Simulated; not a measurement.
**NaI: an energy map of one atom**

Aim: for NaI, map the energy of atom 2 (I) over a plane.

Computed with an electronic-structure code (DFT PBEsol, scalar-relativistic, plane waves, PAW, unless a step's input says otherwise).

### Step 1. The structure to begin with

Symmetry: Fm-3m, No. 225, cubic system. Conventional cell: a = 6.473 Å, b = 6.473 Å, c = 6.473 Å, α = 90.00°, β = 90.00°, γ = 90.00°. Around Na (site symmetry m-3m) lie 6 I at 3.24 Å. I (site symmetry m-3m) has 6 Na at 3.24 Å as nearest neighbours.

Structure file:

```cif
data_structure
_symmetry_space_group_name_H-M 'Fm-3m'
_symmetry_Int_Tables_number 225
_cell_length_a 6.4728
_cell_length_b 6.4728
_cell_length_c 6.4728
_cell_angle_alpha 90.000
_cell_angle_beta 90.000
_cell_angle_gamma 90.000
_cell_volume 271.19
loop_
_atom_site_label
_atom_site_type_symbol
_atom_site_symmetry_multiplicity
_atom_site_Wyckoff_symbol
_atom_site_fract_x
_atom_site_fract_y
_atom_site_fract_z
_atom_site_occupancy
Na1 Na 4 a 0.00000 0.00000 0.00000 1
I1 I 4 b 0.50000 0.00000 0.00000 1
```

No relaxation comes first: the listed cell is the starting point.

### Step 2. Zero of energy

Reference values: F = -8910.6780 eV; pressure -0.51 GPa; largest force 0.000 eV/Å; gap on the mesh 3.51 eV. It was computed beforehand with the settings of the runs below.

### Step 3. Next: an energy map of one atom

Atom 2 (I) is moved by p along (1.000, 0.000, 0.000) and q along (0.000, 1.000, 0.000) (Å), all else fixed; its images in the other cells move with it. Points alike by symmetry are run once.

### Step 4. At p = -0.200, q = -0.200

Input file input.yaml:

```yaml
crystal:
  lattice:
    - [0.0, 3.2364, 3.2364]
    - [3.2364, 0.0, 3.2364]
    - [3.2364, 3.2364, 0.0]
  atoms:
    - { symbol: Na, position: [0.0, 0.0, 0.0] }
    - { symbol: I, position: [0.5, 0.5, 0.4382029415] }
basis:
  ecutwfc: 420
kpoints:
  mp_grid: { grid: [6, 6, 6] }
hamiltonian:
  xc: pbesol
scf:
  occupations: { method: gaussian, width: 0.05 }
output:
  forces: true
  stress: true
  eigenvalues: true
```

Launch:

```sh
$ dft run input.yaml --threads 1 --pin off --max-ram 1228MiB --backend cpu --events-out ev --progress --plain --runs-dir out
```

Log, shortened:

```text
Warning: RAYON_NUM_THREADS=1 ignored (pool sized by the plan → 1); use --threads N
[...]
Pseudopotentials: kind: paw
Pseudopotential: Na, paw, valence charge 9, recommended cutoff 420 eV (normal), Na.paw
Pseudopotential: I, paw, valence charge 17, recommended cutoff 420 eV (normal), I.paw
Functional definition: PBEsol
[...]
Crystal: 2 atoms, lattice volume = 67.798 Å³
Basis set: ecut = 420 eV, 1363 PW (Γ), exchange–correlation on 64×64×64 points (8 copies of the dense FFT grid, shifted against one another)
Bands: 17, of which v1, the nominal top of the filled ones, is band 13 counted from 1 (12 counted from 0)
Symmetry: 4 space group operations
Space group: Imm2 (ITA 44), of the structure as read, at distance tolerance 4.1e-5 Å
k-points: 46 of 216 (time reversal used)
[...]
SCF iter   1: F=—  HF=-8910.644317 eV  |F-HF|=—  |Δ(HF+E_count)|=         —  Δρ=1.89e-3  dr2=9.66e-4  ethr=1.77e-3  ⟨swp⟩=6.2  Hψ=4210  notcnv=0
[...]
SCF iter   6: F=-8910.643232 eV  HF=-8910.643232 eV  |F-HF|=3.61e-9  |Δ(HF+E_count)|=   2.03e-8  Δρ=3.12e-6  dr2=6.43e-9  ethr=1.82e-10  ⟨swp⟩=4.1  Hψ=3939  notcnv=0
[...]
SCF converged after 6 iterations
Free energy (F): -8910.643232 eV
[...]
E sigma→0 (E₀):  -8910.643232 eV
Fermi energy:    4.698067 eV
[...]
--- Forces (eV/Å), atoms counted from 1 ---
  atom   1  Na    -0.18081856    -0.18081856     0.00000000
  atom   2  I      0.18091812     0.18091812     0.00000000
[...]
--- Stress (GPa, compression-positive) ---
        0.133753      -0.152575       0.000000
       -0.152575       0.133753       0.000000
        0.000000       0.000000      -0.577840
  P = ⅓ Tr σ = -0.1034 GPa (-1.034 kbar)
--- Band table (eV; the first three rows and the last of 46) ---
  k-point 0: bands = ["-47.2103", "-40.0870", "-40.0869", "-40.0836", "-40.0827", "-40.0822", "-19.2921", "-19.2898", "-19.2887", "-8.1285", "2.9047", "2.9353", "2.9359", "6.4600", "10.8082", "10.8155", "10.8500"]
[...]
```

Wall time 4.3 s (1 thread of an Arm CPU, shared host); peak memory 0.35 GiB.

### Step 5. Point p = -0.200, q = 0.000

Changes to input.yaml since step 4:

```diff
@@ -7,3 +7,3 @@
     - { symbol: Na, position: [0.0, 0.0, 0.0] }
-    - { symbol: I, position: [0.5, 0.5, 0.4382029415] }
+    - { symbol: I, position: [0.5308985292, 0.4691014708, 0.4691014708] }
 basis:
```

Launch:

```sh
$ dft run input.yaml --threads 1 --pin off --max-ram 1228MiB --backend cpu --events-out ev --progress --plain --runs-dir out
```

Log, shortened:

```text
[...]
SCF converged after 7 iterations
Free energy (F): -8910.659979 eV
[...]
E sigma→0 (E₀):  -8910.659979 eV
Fermi energy:    4.697023 eV
[...]
--- Forces (eV/Å), atoms counted from 1 ---
  atom   1  Na    -0.19421181    -0.00000000     0.00000000
  atom   2  I      0.19419398    -0.00000000     0.00000000
[...]
--- Stress (GPa, compression-positive) ---
        0.185039       0.000000       0.000000
        0.000000      -0.544862       0.000000
        0.000000       0.000000      -0.544862
  P = ⅓ Tr σ = -0.3016 GPa (-3.016 kbar)
--- Band table (eV; the first three rows and the last of 30) ---
  k-point 0: bands = ["-47.2193", "-40.0869", "-40.0865", "-40.0829", "-40.0829", "-40.0829", "-19.3000", "-19.2977", "-19.2977", "-8.1240", "2.9226", "2.9382", "2.9382", "6.4554", "10.8154", "10.8154", "10.8317"]
[...]
```

Run time: 3.3 s. Hardware: 1 thread of an Arm CPU, shared host; peak memory 0.33 GiB.

### Step 6. p = -0.200, q = -0.100

Changes to input.yaml since step 5:

```diff
@@ -7,3 +7,3 @@
     - { symbol: Na, position: [0.0, 0.0, 0.0] }
-    - { symbol: I, position: [0.5308985292, 0.4691014708, 0.4691014708] }
+    - { symbol: I, position: [0.5154492646, 0.4845507354, 0.4536522062] }
 basis:
```

Launch:

```sh
$ dft run input.yaml --threads 1 --pin off --max-ram 1228MiB --backend cpu --events-out ev --progress --plain --runs-dir out
```

Log, shortened:

```text
Warning: RAYON_NUM_THREADS=1 ignored (pool sized by the plan → 1); use --threads N
[...]
[... 4 set-up lines as earlier in the session ...]
[...]
Crystal: 2 atoms, lattice volume = 67.798 Å³
Basis set: ecut = 420 eV, 1363 PW (Γ), exchange–correlation on 64×64×64 points (8 copies of the dense FFT grid, shifted against one another)
Bands: 17, of which v1, the nominal top of the filled ones, is band 13 counted from 1 (12 counted from 0)
Symmetry: 2 space group operations
Space group: Cm (ITA 8), of the structure as read, at distance tolerance 4.1e-5 Å
k-points: 68 of 216 (time reversal used)
[...]
SCF iter   1: F=—  HF=-8910.657143 eV  |F-HF|=—  |Δ(HF+E_count)|=         —  Δρ=1.88e-3  dr2=9.57e-4  ethr=1.77e-3  ⟨swp⟩=6.1  Hψ=6224  notcnv=0
[...]
SCF iter   6: F=-8910.656041 eV  HF=-8910.656041 eV  |F-HF|=2.73e-9  |Δ(HF+E_count)|=   2.19e-8  Δρ=2.99e-6  dr2=5.49e-9  ethr=1.54e-10  ⟨swp⟩=4.1  Hψ=5785  notcnv=0
[...]
SCF converged after 6 iterations
Free energy (F): -8910.656041 eV
[...]
E sigma→0 (E₀):  -8910.656041 eV
Fermi energy:    4.697349 eV
[...]
--- Forces (eV/Å), atoms counted from 1 ---
  atom   1  Na    -0.19090242    -0.08040150     0.00000000
  atom   2  I      0.19102727     0.08046493     0.00000000
[...]
--- Stress (GPa, compression-positive) ---
        0.172070      -0.072779       0.000000
       -0.072779      -0.378492       0.000000
        0.000000       0.000000      -0.553145
  P = ⅓ Tr σ = -0.2532 GPa (-2.532 kbar)
--- Band table (eV; the first three rows and the last of 68) ---
  k-point 0: bands = ["-47.2170", "-40.0867", "-40.0864", "-40.0831", "-40.0827", "-40.0824", "-19.2979", "-19.2957", "-19.2954", "-8.1250", "2.9182", "2.9375", "2.9377", "6.4566", "10.8128", "10.8155", "10.8371"]
[...]
```

Wall time 6.2 s (1 thread of an Arm CPU, shared host); peak memory 0.37 GiB.

### Step 7. Point p = -0.100, q = 0.000

Changes to input.yaml since step 6:

```diff
@@ -7,3 +7,3 @@
     - { symbol: Na, position: [0.0, 0.0, 0.0] }
-    - { symbol: I, position: [0.5154492646, 0.4845507354, 0.4536522062] }
+    - { symbol: I, position: [0.5154492646, 0.4845507354, 0.4845507354] }
 basis:
```

Launch:

```sh
$ dft run input.yaml --threads 1 --pin off --max-ram 1228MiB --backend cpu --events-out ev --progress --plain --runs-dir out
```

Log, shortened:

```text
Warning: RAYON_NUM_THREADS=1 ignored (pool sized by the plan → 1); use --threads N
[...]
[... 4 set-up lines as earlier in the session ...]
[...]
Crystal: 2 atoms, lattice volume = 67.798 Å³
Basis set: ecut = 420 eV, 1363 PW (Γ), exchange–correlation on 64×64×64 points (8 copies of the dense FFT grid, shifted against one another)
Bands: 17, of which v1, the nominal top of the filled ones, is band 13 counted from 1 (12 counted from 0)
Symmetry: 8 space group operations
Space group: I4mm (ITA 107), of the structure as read, at distance tolerance 4.1e-5 Å
k-points: 30 of 216 (time reversal used)
[...]
SCF iter   1: F=—  HF=-8910.674867 eV  |F-HF|=—  |Δ(HF+E_count)|=         —  Δρ=1.90e-3  dr2=9.83e-4  ethr=1.77e-3  ⟨swp⟩=6.0  Hψ=2734  notcnv=0
[...]
SCF iter   7: F=-8910.673775 eV  HF=-8910.673775 eV  |F-HF|=1.03e-8  |Δ(HF+E_count)|=   5.14e-8  Δρ=2.74e-6  dr2=1.22e-8  ethr=3.85e-10  ⟨swp⟩=5.4  Hψ=2036  notcnv=0
[...]
SCF converged after 7 iterations
Free energy (F): -8910.673775 eV
[...]
E sigma→0 (E₀):  -8910.673775 eV
Fermi energy:    4.696387 eV
[...]
--- Forces (eV/Å), atoms counted from 1 ---
  atom   1  Na    -0.08687976    -0.00000000     0.00000000
  atom   2  I      0.08687251    -0.00000000     0.00000000
[...]
--- Stress (GPa, compression-positive) ---
       -0.340037       0.000000       0.000000
        0.000000      -0.519125      -0.000000
        0.000000      -0.000000      -0.519125
  P = ⅓ Tr σ = -0.4594 GPa (-4.594 kbar)
--- Band table (eV; the first three rows and the last of 30) ---
  k-point 0: bands = ["-47.2262", "-40.0866", "-40.0865", "-40.0829", "-40.0829", "-40.0829", "-19.3050", "-19.3045", "-19.3045", "-8.1205", "2.9361", "2.9402", "2.9402", "6.4521", "10.8169", "10.8169", "10.8210"]
[...]
```

It took 3 s on 1 thread of an Arm CPU, shared host; peak memory 0.33 GiB.

### Step 8. Point p = -0.100, q = -0.100

Changes to input.yaml since step 7:

```diff
@@ -7,3 +7,3 @@
     - { symbol: Na, position: [0.0, 0.0, 0.0] }
-    - { symbol: I, position: [0.5154492646, 0.4845507354, 0.4845507354] }
+    - { symbol: I, position: [0.5, 0.5, 0.4691014708] }
 basis:
```

Launch:

```sh
$ dft run input.yaml --threads 1 --pin off --max-ram 1228MiB --backend cpu --events-out ev --progress --plain --runs-dir out
```

Log, shortened:

```text
[...]
SCF converged after 7 iterations
Free energy (F): -8910.669594 eV
[...]
E sigma→0 (E₀):  -8910.669594 eV
Fermi energy:    4.696606 eV
[...]
--- Forces (eV/Å), atoms counted from 1 ---
  atom   1  Na    -0.08528886    -0.08528886     0.00000000
  atom   2  I      0.08528092     0.08528092     0.00000000
[...]
--- Stress (GPa, compression-positive) ---
       -0.349792      -0.034538      -0.000000
       -0.034538      -0.349792       0.000000
        0.000000       0.000000      -0.527751
  P = ⅓ Tr σ = -0.4091 GPa (-4.091 kbar)
--- Band table (eV; the first three rows and the last of 46) ---
  k-point 0: bands = ["-47.2238", "-40.0867", "-40.0866", "-40.0832", "-40.0830", "-40.0828", "-19.3029", "-19.3023", "-19.3021", "-8.1217", "2.9316", "2.9394", "2.9395", "6.4533", "10.8151", "10.8165", "10.8258"]
[...]
```

Run time: 4.4 s. Hardware: 1 thread of an Arm CPU, shared host; peak memory 0.35 GiB.

### Step 9. All points together

Energy above the undisturbed cell in eV/cell; points alike by symmetry are filled in, and a dash was not computed:

```
 p \ q  -0.200  -0.100  0.000  0.100  0.200
-0.200   0.035   0.022  0.018  0.022  0.035
-0.100   0.022   0.008  0.004  0.008  0.022
 0.000   0.018   0.004  0.000  0.004  0.018
 0.100   0.022   0.008  0.004  0.008  0.022
 0.200   0.035   0.022  0.018  0.022  0.035
```

Pressure in GPa:

```csv
p \ q,-0.200,-0.100,0.000,0.100,0.200
-0.200,-0.1,-0.3,-0.3,-0.3,-0.1
-0.100,-0.3,-0.4,-0.5,-0.4,-0.3
0.000,-0.3,-0.5,-0.5,-0.5,-0.3
0.100,-0.3,-0.4,-0.5,-0.4,-0.3
0.200,-0.1,-0.3,-0.3,-0.3,-0.1
```

Gap on the mesh in eV:

| p \ q | -0.200 | -0.100 | 0.000 | 0.100 | 0.200 |
| --- | --- | --- | --- | --- | --- |
| -0.200 | 3.52 | 3.52 | 3.52 | 3.52 | 3.52 |
| -0.100 | 3.52 | 3.51 | 3.51 | 3.51 | 3.52 |
| 0.000 | 3.52 | 3.51 | 3.51 | 3.51 | 3.52 |
| 0.100 | 3.52 | 3.51 | 3.51 | 3.51 | 3.52 |
| 0.200 | 3.52 | 3.52 | 3.52 | 3.52 | 3.52 |

### Step 10. Outcome

| quantity | value |
| --- | --- |
| highest point | 0.035 eV/cell at (p, q) = (-0.200, -0.200) |
| lowest point away from the origin | 0.004 eV/cell at (-0.100, 0.000) |

What this shows: No computed point lies below the origin. The gap on the mesh runs from 3.51 to 3.52 eV over the map. Spin-orbit coupling is left out, which matters for the bands of I.

These are semilocal Kohn-Sham gaps, which aren't the measured quantity. Such gaps usually fall short of the measured ones; spin-orbit coupling, left out here, narrows gaps with I, so the two errors partly cancel.
